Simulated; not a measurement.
MnAu:

```xyz
2
Lattice="3.1887 0.0000 0.0000 0.0000 3.1887 0.0000 0.0000 0.0000 3.3099" Properties=species:S:1:pos:R:3 pbc="T T T"
Au    0.0000    0.0000    0.0000
Mn    1.5944    1.5944    1.6549
```

The cell comes from a database or a generator and needn't be the stable form of this composition.

Below is the output of the program for this cell. Logs are shortened: lines on timing, memory, paths and dates and some standing lists are left out, and cuts for length are marked.

```text
Warning: output.stress: scf.convergence.dr2_threshold = 1e-7 eV (the SCF's general default) is looser than the 2e-10 eV advised for a printed stress (1e-10 eV for each atom of the cell: 2). What an SCF threshold leaves in a stress goes as its square root, and in the free energy as the threshold itself, and one threshold admits the most on a small cell: of the crystals measured, under no hybrid functional and no lock of the moments, on runs that ended without the residual-converged pass, on stresses that held no estimate of that error, the worst erred by over 100 MPa in a component at 1e-7 eV an atom and by under 5 at 1e-10. Set scf.convergence.dr2_threshold to 2e-10 eV or tighter. The threshold is an SCF's pass mark: one that does not reach it within its budget of iterations ends unconverged, or closes short of it on a stop that the run arms, and scf.convergence.dr2_threshold's page says what that costs each kind of run
Warning: RAYON_NUM_THREADS=2 ignored (pool sized by the plan → 2); use --threads N
scf.n_extra_bands = 6 over 34 filled bands (N_el = 34.0): the run solves 40 bands
Engine: dft, x86_64-unknown-linux-gnu
Pseudopotentials: kind: paw_fr
Pseudopotential: Au, paw_fr, valence charge 19, recommended cutoff 420 eV (normal), Au.paw#standard-fr
Pseudopotential: Mn, paw_fr, valence charge 15, recommended cutoff 420 eV (normal), Mn.paw#standard-fr
Functional definition: PBEsol
  exchange = pbesol_x
  correlation = pbesol_c
Crystal: 2 atoms, lattice volume = 33.655 Å³
Basis set: ecut = 420 eV, 675 PW (Γ), exchange–correlation on 48×48×48 points (8 copies of the dense FFT grid, shifted against one another)
Bands: 40, of which v1, the nominal top of the filled ones, is band 34 counted from 1 (33 counted from 0)
Symmetry: 2 space group operations + 2 with time reversal
Magnetic group: BNS 12.62 (UNI 69), of the structure as read, at distance tolerance 3.2e-5 Å
k-points: 150 of 512 (time reversal used)
Projection manifold: j_resolved (fully-relativistic pseudo-atomic orbitals)
Non-local potential: Au, projectors of the file, l = 0: 3, l = 1: 4, l = 2: 4, l = 3: 2
Non-local potential: Mn, projectors of the file, l = 0: 3, l = 1: 4, l = 2: 6, l = 3: 2
[... 47 lines left out ...]
  E_band       = -505.118190
  E_kinetic    = 902.947091
  E_local      = -3751.534993  (includes V_loc(G=0)·N_el)
  E_nonlocal   = 312.711685
  E_hartree    = 1554.446475
  E_xc         = -337.592560
  E_vxc        = -417.194495  (∫ρ·V_xc dr)
  E_paw        = -10867.052912  (= ΣΔE_a)
  E_vpaw       = -660.941372  (= ΣTr[D̂ρ^β])
  E_aug_tail   = 0.001325  (compensation charges beyond the density's cutoff)
  E_ewald      = -4726.945689
  E_core_change = 0.485401  (= ΣΔE_core)
  E_smearing   = -0.009446  (= −TS)
  E_closure    = -0.000000  (closes the sum)
  Σ components = -16912.543623   (vs F -16912.543623, Δ=0.00e0)
--- Forces (eV/Å), atoms counted from 1 ---
  atom   1  Au     0.00000000    -0.00000000     0.00000000
  atom   2  Mn     0.00000000     0.00000000     0.00000000
  max |Σ_I F_I| component: 6.94e-18 eV/Å
--- Stress (GPa, compression-positive) ---
       -8.576834      -0.000002       0.000017
       -0.000002      -8.576834       0.000017
        0.000015       0.000015      -9.259099
  P = ⅓ Tr σ = -8.8043 GPa (-88.043 kbar)
--- Band table (eV; the first three rows and the last of 150) ---
  k-point 0: bands = ["-88.9501", "-88.8720", "-64.2634", "-60.0732", "-52.6722", "-52.6443", "-36.0676", "-36.0484", "-36.0147", "-35.9750", "-33.6248", "-33.2288", "-32.6974", "-29.3304", "-28.9345", "-28.5864", "7.6908", "8.0560", "10.4995", "10.5072", "10.7493", "10.7592", "12.4787", "12.5558", "12.6634", "12.6673", "13.3352", "13.4167", "14.4706", "14.6551", "15.2843", "15.3675", "15.5114", "17.6520", "17.8175", "18.6636", "18.7244", "18.7699", "21.8283", "22.0478"]
  k-point 1: bands = ["-88.9501", "-88.8720", "-64.2633", "-60.0730", "-52.6725", "-52.6447", "-36.0670", "-36.0510", "-36.0173", "-35.9745", "-33.6248", "-33.2315", "-32.6976", "-29.3304", "-28.9378", "-28.5864", "7.9406", "8.3026", "10.5723", "10.6183", "10.7969", "10.8595", "12.4819", "12.5923", "12.6194", "12.6732", "13.3617", "13.3920", "14.3639", "14.6734", "15.0889", "15.2915", "15.3086", "17.5432", "17.7761", "18.4016", "18.5390", "18.6728", "20.5997", "21.2439"]
  k-point 2: bands = ["-88.9499", "-88.8718", "-64.2630", "-60.0727", "-52.6733", "-52.6454", "-36.0656", "-36.0571", "-36.0238", "-35.9735", "-33.6248", "-33.2379", "-32.6980", "-29.3305", "-28.9457", "-28.5864", "8.6395", "8.9770", "10.7626", "10.9072", "10.9145", "11.1370", "12.5117", "12.5155", "12.6737", "12.6930", "13.3717", "13.4358", "14.0782", "14.6734", "14.7080", "14.8660", "15.0909", "17.2720", "17.2847", "17.8442", "18.0949", "18.3278", "18.5473", "19.6046"]
  k-point 149: bands = ["-88.9482", "-88.8701", "-64.2591", "-60.0681", "-52.6820", "-52.6541", "-36.1069", "-36.0750", "-36.0418", "-36.0159", "-33.6471", "-33.2430", "-32.7233", "-29.3575", "-28.9514", "-28.6161", "10.7361", "10.7561", "10.7955", "10.8916", "11.6371", "11.7088", "13.1775", "13.2072", "13.3722", "13.9549", "13.9942", "14.1021", "14.1557", "14.9234", "15.0168", "15.4648", "15.6063", "15.8861", "19.0011", "19.0956", "19.8945", "19.9228", "21.5164", "22.0735"]
```

Q: What input gives this log?

A: Band structure with PBEsol, non-collinear spin, ferromagnetic start, spin-orbit coupling. The files as run (others can give the same):

input.yaml
```yaml
crystal:
  lattice:
    - [3.188725, 0.0, 0.0]
    - [0.0, 3.188725, 0.0]
    - [0.0, 0.0, 3.309863]
  atoms:
    - { symbol: Au, position: [0.0, 0.0, 0.0] }
    - { symbol: Mn, position: [0.5, 0.5, 0.5], spin: 3.999, spin_axis: [2.309, 2.309, 2.309] }
hamiltonian:
  xc: pbesol
  pseudopotentials: { kind: paw_fr }
magnetization:
  noncollinear: true
  spin_orbit: true
kpoints:
  mp_grid: { grid: [8, 8, 8] }
  band_path:
    path:
      - [[0.0, 0.0, 0.0], [0.0, 0.5, 0.0], [0.5, 0.5, 0.0], [0.0, 0.0, 0.0], [0.0, 0.0, 0.5], [0.0, 0.5, 0.5], [0.5, 0.5, 0.5], [0.0, 0.0, 0.5]]
      - [[0.0, 0.5, 0.0], [0.0, 0.5, 0.5]]
      - [[0.5, 0.5, 0.0], [0.5, 0.5, 0.5]]
    npoints: 14
scf:
  occupations: { method: fermi_dirac, width: 0.05 }
  n_extra_bands: 6
output:
  forces: true
  stress: true
  eigenvalues: true
  fatbands: false
```

Potentials or basis: built-in PAW.
Run with:
```bash
$ dft run input.yaml --threads 2 --pin off --max-ram 5632MiB --backend cpu --events-out ev --progress --plain --runs-dir out
```

Caveat: the PAW data sets come from PBE, with cores solved anew for the run's functional, which leaves a small shift of forces and pressure; the thresholds are loose for stress.

Timing: the PBEsol band structure with spin-orbit coupling behind this (2 atoms in its input) took 74 s on 2 threads of AMD EPYC 7R43 (Zen 3), with a peak memory of 0.73 GiB. The host was shared, so the time is rough. The program was a development build.
